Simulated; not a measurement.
# BN: a line through a two-coordinate scan

How does the energy of BN (R3m, No. 160; 4 atoms in the cell) vary with amplitude of mode 5 (35 cm⁻¹), at amplitude of mode 4 (35 cm⁻¹) = −0.434 Å?

Computed with an electronic-structure code (DFT PBEsol, scalar-relativistic, plane waves, PAW, unless a step's input says otherwise).

3 further runs of the same task are left out: 3 set aside as unsound or not needed.

## 1. The system as given

The structure is trigonal, space group R3m (No. 160). The conventional cell has a = 2.504 Å, b = 2.504 Å, c = 10.471 Å, α = 90.00°, β = 90.00°, γ = 120.00°. B (site symmetry 3m) has 3 N at 1.45 Å as nearest neighbours. N (site symmetry 3m) is surrounded by 3 B at 1.45 Å.

Coordinates:

```xyz
2
Lattice="1.2521 0.7229 3.4904 -1.2521 0.7229 3.4904 0.0000 -1.4459 3.4904" Properties=species:S:1:pos:R:3 pbc="T T T"
B     0.0000    0.0000   10.4673
N     0.0000    0.0000    3.4850
```

It goes back to an entry of the Materials Project, which need not be the stable form.

It is the result of an earlier relaxation at this level (volume 9.48 Å³/atom; gap on the mesh: 4.25 eV).

## 2. What is varied

The energy is mapped over two normal modes frozen in (zone-centre modes of the cell shown, which folds in the wave vector (1/2, 1/2, 1/2) of the primitive cell).

First coordinate, amplitude of mode 4 (35 cm⁻¹), largest displacement: 7 values from −0.434 Å. Second coordinate, amplitude of mode 5 (35 cm⁻¹), largest displacement: 7 values from −0.434 Å.

Nothing else is relaxed (the cell and all other modes fixed). Energies count from the relaxed high-symmetry cell. Points are written as (first, second).

The modes come from a phonon run on the reference cell, made beforehand.

Displacement patterns for an amplitude of 1 (Å):

```
atom      x1      y1     z1      x2      y2     z2
  B1  -0.500   0.866  0.000   0.866   0.500  0.000
  B2   0.500  -0.866  0.000  -0.866  -0.500  0.000
  N3  -0.499   0.865  0.000   0.865   0.499  0.000
  N4   0.499  -0.865  0.000  -0.865  -0.499  0.000
```

## 3. Grid point (−0.434 Å, −0.434 Å)

Contents of input.yaml:

```yaml
crystal:
  lattice:
    - [1.2521496962, -2.1687868925, 0.0]
    - [2.5042993924, 0.0, 0.0]
    - [1.2521496962, -0.7229289642, 6.9808187488]
  atoms:
    - { symbol: B, position: [0.7735489204, 0.3000791588, 0.4994269083] }
    - { symbol: B, position: [-0.2731696187, 0.200300143, 0.9994351865] }
    - { symbol: "N", position: [1.1064856505, 0.633825539, 0.4992143544] }
    - { symbol: "N", position: [0.0607020478, 0.5333621593, 0.9992225508] }
basis:
  ecutwfc: 520.0
kpoints:
  mp_grid: { grid: [12, 12, 10] }
hamiltonian:
  xc: pbesol
scf:
  occupations: { method: gaussian, width: 0.05 }
output:
  forces: true
  stress: true
  eigenvalues: true
```

Run with:

```bash
$ dft run input.yaml --threads 1 --pin off --max-ram 2048MiB --backend cpu --events-out ev --progress --plain --runs-dir out
```

Output, shortened:

```text
Warning: RAYON_NUM_THREADS=1 ignored (pool sized by the plan → 1); use --threads N
[...]
Pseudopotentials: kind: paw
Pseudopotential: B, paw, valence charge 3, recommended cutoff 420 eV (normal), B.paw
Pseudopotential: N, paw, valence charge 5, recommended cutoff 420 eV (normal), N.paw
Functional definition: PBEsol
[...]
Crystal: 4 atoms, lattice volume = 37.915 Å³
Basis set: ecut = 520 eV, 1027 PW (Γ), exchange–correlation on 40×40×108 points (8 copies of the dense FFT grid, shifted against one another)
Bands: 12, of which v1, the nominal top of the filled ones, is band 8 counted from 1 (7 counted from 0)
Symmetry: 1 space group operations
Space group: P1 (ITA 1), of the structure as read, at distance tolerance 3.4e-5 Å
k-points: 724 of 1440 (time reversal used)
[...]
SCF iter   1: F=—  HF=-1067.558540 eV  |F-HF|=—  |Δ(HF+E_count)|=         —  Δρ=8.88e-3  dr2=2.63e-2  ethr=1.77e-3  ⟨swp⟩=6.7  Hψ=54372  notcnv=0
[...]
SCF iter   6: F=-1067.551901 eV  HF=-1067.551901 eV  |F-HF|=5.21e-8  |Δ(HF+E_count)|=   1.69e-7  Δρ=1.15e-5  dr2=1.59e-8  ethr=6.25e-10  ⟨swp⟩=3.7  Hψ=40787  notcnv=0
[...]
SCF converged after 6 iterations
Free energy (F): -1067.551901 eV
[...]
E sigma→0 (E₀):  -1067.551901 eV
Fermi energy:    6.229502 eV
[...]
--- Forces (eV/Å), atoms counted from 1 ---
  atom   1  B      0.01499850     0.03866952    -0.05194052
  atom   2  B     -0.00819086    -0.04355995    -0.00100266
  atom   3  N     -0.01725454    -0.03316462     0.00913769
  atom   4  N      0.01044778     0.03805386     0.04379800
[...]
--- Stress (GPa, compression-positive) ---
       -0.200657      -0.076382       0.416174
       -0.076382      -0.307861      -0.292228
        0.416172      -0.292228       0.933033
  P = ⅓ Tr σ = 0.1415 GPa (1.415 kbar)
--- Band table (eV; the first three rows and the last of 724) ---
  k-point 0: bands = ["-13.5621", "-13.3560", "-1.9290", "-0.2363", "2.8277", "2.8508", "2.8534", "2.8761", "8.9276", "13.6743", "15.6944", "15.7175"]
[...]
```

Run time: 19 s. Hardware: 1 thread of Intel Xeon 6975P-C (Granite Rapids), shared host; peak memory 0.81 GiB.

That is 19.2 meV from the zero.

## 4. Grid point (−0.434 Å, −0.289 Å)

Contents of input.yaml:

```yaml
crystal:
  lattice:
    - [1.2521496962, -2.1687868925, 0.0]
    - [2.5042993924, 0.0, 0.0]
    - [1.2521496962, -0.7229289642, 6.9808187488]
  atoms:
    - { symbol: B, position: [0.7401898881, 0.366799113, 0.4994250231] }
    - { symbol: B, position: [-0.2398105863, 0.1335801887, 0.9994370717] }
    - { symbol: "N", position: [1.0731836569, 0.7004313933, 0.4992124878] }
    - { symbol: "N", position: [0.0940040414, 0.466756305, 0.9992244174] }
basis:
  ecutwfc: 520.0
kpoints:
  mp_grid: { grid: [12, 12, 10] }
hamiltonian:
  xc: pbesol
scf:
  occupations: { method: gaussian, width: 0.05 }
output:
  forces: true
  stress: true
  eigenvalues: true
```

Run with:

```bash
$ dft run input.yaml --threads 1 --pin off --max-ram 2048MiB --backend cpu --events-out ev --progress --plain --runs-dir out
```

Output, shortened:

```text
Warning: RAYON_NUM_THREADS=1 ignored (pool sized by the plan → 1); use --threads N
[...]
[... 4 set-up lines as earlier in the session ...]
[...]
Crystal: 4 atoms, lattice volume = 37.915 Å³
Basis set: ecut = 520 eV, 1027 PW (Γ), exchange–correlation on 40×40×108 points (8 copies of the dense FFT grid, shifted against one another)
Bands: 12, of which v1, the nominal top of the filled ones, is band 8 counted from 1 (7 counted from 0)
[... 2 set-up lines as earlier in the session ...]
k-points: 724 of 1440 (time reversal used)
[...]
SCF iter   1: F=—  HF=-1067.559970 eV  |F-HF|=—  |Δ(HF+E_count)|=         —  Δρ=8.88e-3  dr2=2.63e-2  ethr=1.77e-3  ⟨swp⟩=6.6  Hψ=54425  notcnv=0
[...]
SCF iter   6: F=-1067.553328 eV  HF=-1067.553328 eV  |F-HF|=5.20e-8  |Δ(HF+E_count)|=   1.63e-7  Δρ=1.14e-5  dr2=1.52e-8  ethr=6.25e-10  ⟨swp⟩=3.7  Hψ=40287  notcnv=0
[...]
SCF converged after 6 iterations
Free energy (F): -1067.553328 eV
[...]
E sigma→0 (E₀):  -1067.553328 eV
Fermi energy:    6.214107 eV
[...]
--- Forces (eV/Å), atoms counted from 1 ---
  atom   1  B      0.00307393     0.03108713    -0.05249265
  atom   2  B     -0.00149216    -0.03707096     0.00344951
  atom   3  N     -0.00277106    -0.01602367     0.00549548
  atom   4  N      0.00119032     0.02200579     0.04354139
[...]
--- Stress (GPa, compression-positive) ---
       -0.170329      -0.017978       0.097988
       -0.017978      -0.303040      -0.358792
        0.097988      -0.358791       0.863547
  P = ⅓ Tr σ = 0.1301 GPa (1.301 kbar)
--- Band table (eV; the first three rows and the last of 724) ---
  k-point 0: bands = ["-13.5626", "-13.3564", "-1.9292", "-0.2369", "2.8280", "2.8496", "2.8538", "2.8745", "8.9276", "13.6756", "15.7025", "15.7118"]
[...]
```

Wall time 19 s (1 thread of Intel Xeon 6975P-C (Granite Rapids), shared host); peak memory 0.8 GiB.

On the map this point reads 17.7 meV.

## 5. The run at (−0.434 Å, −0.145 Å)

Contents of input.yaml:

```yaml
crystal:
  lattice:
    - [1.2521496962, -2.1687868925, 0.0]
    - [2.5042993924, 0.0, 0.0]
    - [1.2521496962, -0.7229289642, 6.9808187488]
  atoms:
    - { symbol: B, position: [0.7068539097, 0.4334729581, 0.4994231393] }
    - { symbol: B, position: [-0.2064746079, 0.0669063437, 0.9994389555] }
    - { symbol: "N", position: [1.0399046778, 0.7669912173, 0.4992106226] }
    - { symbol: "N", position: [0.1272830205, 0.400196481, 0.9992262826] }
basis:
  ecutwfc: 520.0
kpoints:
  mp_grid: { grid: [12, 12, 10] }
hamiltonian:
  xc: pbesol
scf:
  occupations: { method: gaussian, width: 0.05 }
output:
  forces: true
  stress: true
  eigenvalues: true
```

Run with:

```bash
$ dft run input.yaml --threads 1 --pin off --max-ram 2048MiB --backend cpu --events-out ev --progress --plain --runs-dir out
```

Output, shortened:

```text
[...]
SCF converged after 6 iterations
Free energy (F): -1067.555637 eV
[...]
E sigma→0 (E₀):  -1067.555637 eV
Fermi energy:    6.229461 eV
[...]
--- Forces (eV/Å), atoms counted from 1 ---
  atom   1  B     -0.00786293     0.02514016    -0.03962498
  atom   2  B      0.00387429    -0.03122289    -0.00312380
  atom   3  N      0.00496540    -0.00646219     0.00898016
  atom   4  N     -0.00097706     0.01254349     0.03376549
[...]
--- Stress (GPa, compression-positive) ---
       -0.139646       0.045837      -0.249772
        0.045837      -0.276976      -0.370978
       -0.249771      -0.370977       0.752720
  P = ⅓ Tr σ = 0.1120 GPa (1.120 kbar)
--- Band table (eV; the first three rows and the last of 724) ---
  k-point 0: bands = ["-13.5629", "-13.3575", "-1.9295", "-0.2378", "2.8327", "2.8494", "2.8523", "2.8682", "8.9274", "13.6781", "15.7032", "15.7173"]
[...]
```

Run time: 19 s. Hardware: 1 thread of Intel Xeon 6975P-C (Granite Rapids), shared host; peak memory 0.81 GiB.

On the map this point reads 15.4 meV.

## 6. Grid point (−0.434 Å, 0.000 Å)

Contents of input.yaml:

```yaml
crystal:
  lattice:
    - [1.2521496962, -2.1687868925, 0.0]
    - [2.5042993924, 0.0, 0.0]
    - [1.2521496962, -0.7229289642, 6.9808187488]
  atoms:
    - { symbol: B, position: [0.6734948774, 0.5001929123, 0.4994212541] }
    - { symbol: B, position: [-0.1731155756, 0.0001863894, 0.9994408407] }
    - { symbol: "N", position: [1.0066026841, 0.8335970716, 0.499208756] }
    - { symbol: "N", position: [0.1605850141, 0.3335906266, 0.9992281492] }
basis:
  ecutwfc: 520.0
kpoints:
  mp_grid: { grid: [12, 12, 10] }
hamiltonian:
  xc: pbesol
scf:
  occupations: { method: gaussian, width: 0.05 }
output:
  forces: true
  stress: true
  eigenvalues: true
```

Run with:

```bash
$ dft run input.yaml --threads 1 --pin off --max-ram 2048MiB --backend cpu --events-out ev --progress --plain --runs-dir out
```

Output, shortened:

```text
Warning: RAYON_NUM_THREADS=1 ignored (pool sized by the plan → 1); use --threads N
[...]
[... 4 set-up lines as earlier in the session ...]
[...]
Crystal: 4 atoms, lattice volume = 37.915 Å³
Basis set: ecut = 520 eV, 1027 PW (Γ), exchange–correlation on 40×40×108 points (8 copies of the dense FFT grid, shifted against one another)
Bands: 12, of which v1, the nominal top of the filled ones, is band 8 counted from 1 (7 counted from 0)
[... 2 set-up lines as earlier in the session ...]
k-points: 724 of 1440 (time reversal used)
[...]
SCF iter   1: F=—  HF=-1067.563367 eV  |F-HF|=—  |Δ(HF+E_count)|=         —  Δρ=8.88e-3  dr2=2.63e-2  ethr=1.77e-3  ⟨swp⟩=6.6  Hψ=54244  notcnv=0
[...]
SCF iter   6: F=-1067.556704 eV  HF=-1067.556704 eV  |F-HF|=4.56e-9  |Δ(HF+E_count)|=   9.10e-8  Δρ=4.67e-6  dr2=6.84e-9  ethr=1.83e-10  ⟨swp⟩=2.5  Hψ=35725  notcnv=0
[...]
SCF converged after 6 iterations
Free energy (F): -1067.556704 eV
[...]
E sigma→0 (E₀):  -1067.556704 eV
Fermi energy:    6.268132 eV
[...]
--- Forces (eV/Å), atoms counted from 1 ---
  atom   1  B     -0.01713941     0.02122813    -0.01989493
  atom   2  B      0.00981616    -0.02547218    -0.01994470
  atom   3  N      0.00747716    -0.00452572     0.01994914
  atom   4  N     -0.00015421     0.00876883     0.01988749
[...]
--- Stress (GPa, compression-positive) ---
       -0.145777       0.084261      -0.458307
        0.084261      -0.243188      -0.264487
       -0.458307      -0.264487       0.702399
  P = ⅓ Tr σ = 0.1045 GPa (1.045 kbar)
--- Band table (eV; the first three rows and the last of 724) ---
  k-point 0: bands = ["-13.5629", "-13.3581", "-1.9296", "-0.2382", "2.8384", "2.8448", "2.8559", "2.8622", "8.9272", "13.6792", "15.7016", "15.7246"]
[...]
```

Run time: 20 s. Hardware: 1 thread of Intel Xeon 6975P-C (Granite Rapids), shared host; peak memory 0.8 GiB.

Energy on the map's scale: 14.4 meV.

## 7. Point (−0.434 Å, 0.145 Å)

Contents of input.yaml:

```yaml
crystal:
  lattice:
    - [1.2521496962, -2.1687868925, 0.0]
    - [2.5042993924, 0.0, 0.0]
    - [1.2521496962, -0.7229289642, 6.9808187488]
  atoms:
    - { symbol: B, position: [0.640135845, 0.5669128666, 0.499419369] }
    - { symbol: B, position: [-0.1397565433, -0.0665335648, 0.9994427258] }
    - { symbol: "N", position: [0.9733006905, 0.9002029259, 0.4992068895] }
    - { symbol: "N", position: [0.1938870077, 0.2669847723, 0.9992300157] }
basis:
  ecutwfc: 520.0
kpoints:
  mp_grid: { grid: [12, 12, 10] }
hamiltonian:
  xc: pbesol
scf:
  occupations: { method: gaussian, width: 0.05 }
output:
  forces: true
  stress: true
  eigenvalues: true
```

Run with:

```bash
$ dft run input.yaml --threads 1 --pin off --max-ram 2048MiB --backend cpu --events-out ev --progress --plain --runs-dir out
```

Output, shortened:

```text
Warning: RAYON_NUM_THREADS=1 ignored (pool sized by the plan → 1); use --threads N
[...]
[... 4 set-up lines as earlier in the session ...]
[...]
Crystal: 4 atoms, lattice volume = 37.915 Å³
Basis set: ecut = 520 eV, 1027 PW (Γ), exchange–correlation on 40×40×108 points (8 copies of the dense FFT grid, shifted against one another)
Bands: 12, of which v1, the nominal top of the filled ones, is band 8 counted from 1 (7 counted from 0)
[... 2 set-up lines as earlier in the session ...]
k-points: 724 of 1440 (time reversal used)
[...]
SCF iter   1: F=—  HF=-1067.562303 eV  |F-HF|=—  |Δ(HF+E_count)|=         —  Δρ=8.88e-3  dr2=2.63e-2  ethr=1.77e-3  ⟨swp⟩=6.6  Hψ=54346  notcnv=0
[...]
SCF iter   6: F=-1067.555629 eV  HF=-1067.555629 eV  |F-HF|=4.77e-8  |Δ(HF+E_count)|=   1.49e-7  Δρ=1.11e-5  dr2=1.53e-8  ethr=6.25e-10  ⟨swp⟩=3.5  Hψ=39407  notcnv=0
[...]
SCF converged after 6 iterations
Free energy (F): -1067.555629 eV
[...]
E sigma→0 (E₀):  -1067.555629 eV
Fermi energy:    6.230323 eV
[...]
--- Forces (eV/Å), atoms counted from 1 ---
  atom   1  B     -0.02508923     0.01895608    -0.00307509
  atom   2  B      0.01784364    -0.01939048    -0.03966687
  atom   3  N      0.01033424    -0.00710917     0.03380978
  atom   4  N     -0.00309004     0.00754360     0.00892921
[...]
--- Stress (GPa, compression-positive) ---
       -0.203002       0.082304      -0.446341
        0.082304      -0.213831      -0.030682
       -0.446340      -0.030682       0.753078
  P = ⅓ Tr σ = 0.1121 GPa (1.121 kbar)
--- Band table (eV; the first three rows and the last of 724) ---
  k-point 0: bands = ["-13.5629", "-13.3575", "-1.9295", "-0.2378", "2.8327", "2.8494", "2.8523", "2.8682", "8.9274", "13.6781", "15.7032", "15.7173"]
[...]
```

It took 21 s on 1 thread of Intel Xeon 6975P-C (Granite Rapids), shared host; peak memory 0.8 GiB.

On the map this point reads 15.4 meV.

## 8. Point (−0.434 Å, 0.289 Å)

Contents of input.yaml:

```yaml
crystal:
  lattice:
    - [1.2521496962, -2.1687868925, 0.0]
    - [2.5042993924, 0.0, 0.0]
    - [1.2521496962, -0.7229289642, 6.9808187488]
  atoms:
    - { symbol: B, position: [0.6067998667, 0.6335867116, 0.4994174851] }
    - { symbol: B, position: [-0.1064205649, -0.1332074099, 0.9994446097] }
    - { symbol: "N", position: [0.9400217114, 0.96676275, 0.4992050243] }
    - { symbol: "N", position: [0.2271659868, 0.2004249483, 0.9992318809] }
basis:
  ecutwfc: 520.0
kpoints:
  mp_grid: { grid: [12, 12, 10] }
hamiltonian:
  xc: pbesol
scf:
  occupations: { method: gaussian, width: 0.05 }
output:
  forces: true
  stress: true
  eigenvalues: true
```

Run with:

```bash
$ dft run input.yaml --threads 1 --pin off --max-ram 2048MiB --backend cpu --events-out ev --progress --plain --runs-dir out
```

Output, shortened:

```text
[...]
SCF converged after 6 iterations
Free energy (F): -1067.553315 eV
[...]
E sigma→0 (E₀):  -1067.553315 eV
Fermi energy:    6.213640 eV
[...]
--- Forces (eV/Å), atoms counted from 1 ---
  atom   1  B     -0.03284003     0.01723000     0.00350452
  atom   2  B      0.02846449    -0.01288729    -0.05253738
  atom   3  N      0.01962665    -0.00994342     0.04358830
  atom   4  N     -0.01525175     0.00560162     0.00543841
[...]
--- Stress (GPa, compression-positive) ---
       -0.285528       0.048407      -0.261888
        0.048407      -0.188075       0.264347
       -0.261887       0.264346       0.864086
  P = ⅓ Tr σ = 0.1302 GPa (1.302 kbar)
--- Band table (eV; the first three rows and the last of 724) ---
  k-point 0: bands = ["-13.5626", "-13.3563", "-1.9292", "-0.2369", "2.8280", "2.8496", "2.8538", "2.8745", "8.9276", "13.6756", "15.7025", "15.7118"]
[...]
```

It took 18 s on 1 thread of Intel Xeon 6975P-C (Granite Rapids), shared host; peak memory 0.78 GiB.

On the map this point reads 17.7 meV.

## 9. Grid point (−0.434 Å, 0.434 Å)

Contents of input.yaml:

```yaml
crystal:
  lattice:
    - [1.2521496962, -2.1687868925, 0.0]
    - [2.5042993924, 0.0, 0.0]
    - [1.2521496962, -0.7229289642, 6.9808187488]
  atoms:
    - { symbol: B, position: [0.5734408343, 0.7003066659, 0.4994156] }
    - { symbol: B, position: [-0.0730615326, -0.1999273642, 0.9994464948] }
    - { symbol: "N", position: [0.9067197178, 1.0333686043, 0.4992031577] }
    - { symbol: "N", position: [0.2604679804, 0.133819094, 0.9992337475] }
basis:
  ecutwfc: 520.0
kpoints:
  mp_grid: { grid: [12, 12, 10] }
hamiltonian:
  xc: pbesol
scf:
  occupations: { method: gaussian, width: 0.05 }
output:
  forces: true
  stress: true
  eigenvalues: true
```

Run with:

```bash
$ dft run input.yaml --threads 1 --pin off --max-ram 2048MiB --backend cpu --events-out ev --progress --plain --runs-dir out
```

Output, shortened:

```text
[...]
SCF converged after 6 iterations
Free energy (F): -1067.551889 eV
[...]
E sigma→0 (E₀):  -1067.551889 eV
Fermi energy:    6.228444 eV
[...]
--- Forces (eV/Å), atoms counted from 1 ---
  atom   1  B     -0.04181486     0.01467112    -0.00094680
  atom   2  B      0.04099411    -0.00634768    -0.05198726
  atom   3  N      0.03817193    -0.00993366     0.04384547
  atom   4  N     -0.03735203     0.00161089     0.00908105
[...]
--- Stress (GPa, compression-positive) ---
       -0.347322       0.008221      -0.045034
        0.008221      -0.161434       0.506597
       -0.045034       0.506595       0.933531
  P = ⅓ Tr σ = 0.1416 GPa (1.416 kbar)
--- Band table (eV; the first three rows and the last of 724) ---
  k-point 0: bands = ["-13.5621", "-13.3560", "-1.9290", "-0.2363", "2.8277", "2.8508", "2.8534", "2.8760", "8.9276", "13.6742", "15.6944", "15.7175"]
[...]
```

Run time: 19 s. Hardware: 1 thread of Intel Xeon 6975P-C (Granite Rapids), shared host; peak memory 0.81 GiB.

Energy on the map's scale: 19.2 meV.

## 10. The line in numbers

```
amplitude of mode 5 (35 cm⁻¹), largest displacement (Å)  step  energy (meV)  slope (meV per Å)  pressure (GPa)  band gap on the k-mesh (eV)  largest force on an atom (eV/Å)
                                                 −0.434     3          19.2               −1.7           0.142                        3.656                            0.066
                                                 −0.289     4          17.7              −15.6           0.130                        3.672                            0.061
                                                 −0.145     5          15.4              −13.7           0.112                        3.711                            0.048
                                                  0.000     6          14.4                0.0           0.104                        3.778                            0.034
                                                  0.145     7          15.4               13.7           0.112                        3.709                            0.048
                                                  0.289     8          17.7               15.7           0.130                        3.673                            0.061
                                                  0.434     9          19.2                1.7           0.142                        3.658                            0.067
```

Energies count from the relaxed high-symmetry cell. Slopes come from the forces (and the stress, where the cell changes), not from differences of energies.

What this shows: The lowest point of the line is at 0.000 Å, 14.4 meV from the zero. A fit to energies and slopes at the lowest point and its two neighbours puts the minimum at 0.0000 Å, with a curvature of about 110 meV per Å². The highest point computed, at 0.434 Å, lies 4.8 meV above the lowest. This is one cut through a surface in two coordinates; the map's lowest point lies off it. With the other coordinates free, the energies away from the reference would be the same or lower.

These are semilocal Kohn-Sham gaps, which aren't the measured quantity. Such gaps usually fall short of the measured ones.
